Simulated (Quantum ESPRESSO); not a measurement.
ScIr:

```xyz
2
Lattice="3.2060 0.0000 0.0000 0.0000 3.2060 0.0000 0.0000 0.0000 3.2060" Properties=species:S:1:pos:R:3 pbc="T T T"
Sc    1.9467    1.6454    1.7652
Ir    2.8623    3.1636    3.0438
```

```yaml
Program: Quantum ESPRESSO 7.5
Task: relaxation of the atoms
Functional: RPBE
Potentials_or_basis: PseudoDojo 0.4.1 SR LDA standard
Cutoff: 1061 eV
Density_cutoff: 4245 eV
k_mesh: 4 × 4 × 4
Occupations: fermi-dirac, width 0.1 eV
Spin: no spin polarisation
```

At the start: volume 16.48 Å³/atom.

**Question.** Where does the relaxation end?

**Answer.** Over 8 steps the energy falls by 1040.1 meV/atom; space group Pm-3m (No. 221, to 0.05 Å).

The path:
```
step  energy change (eV)  largest force (eV/Å)
   1              0.0000                5.7289
   2             -1.0758                3.6643
   3             -1.7972                1.9622
   4             -2.0699                0.3633
   5             -2.0742                0.2769
   6             -2.0776                0.1807
   7             -2.0800                0.0371
   8             -2.0801                0.0024
```

Final structure:
```cif
data_structure
_symmetry_space_group_name_H-M 'P 1'
_symmetry_Int_Tables_number 1
_cell_length_a 3.2060
_cell_length_b 3.2060
_cell_length_c 3.2060
_cell_angle_alpha 90.000
_cell_angle_beta 90.000
_cell_angle_gamma 90.000
_cell_volume 32.95
loop_
_atom_site_label
_atom_site_type_symbol
_atom_site_fract_x
_atom_site_fract_y
_atom_site_fract_z
_atom_site_occupancy
Sc1 Sc 0.50000 0.49994 0.50002 1
Ir1 Ir 0.00000 0.00006 0.99998 1
```

Caveat: the k mesh is coarse (spacing up to 0.49 Å⁻¹), so the values aren't converged; the potentials were made for another functional, which shifts forces and pressure.

The RPBE relaxation behind this (2 atoms in its input) took 2 min of wall time on one thread of Intel Xeon Platinum 8488C (Sapphire Rapids). Launch command: `OMP_NUM_THREADS=1 pw.x -in pw.in > pw.out`. The host was shared with other jobs, which can slow a run.
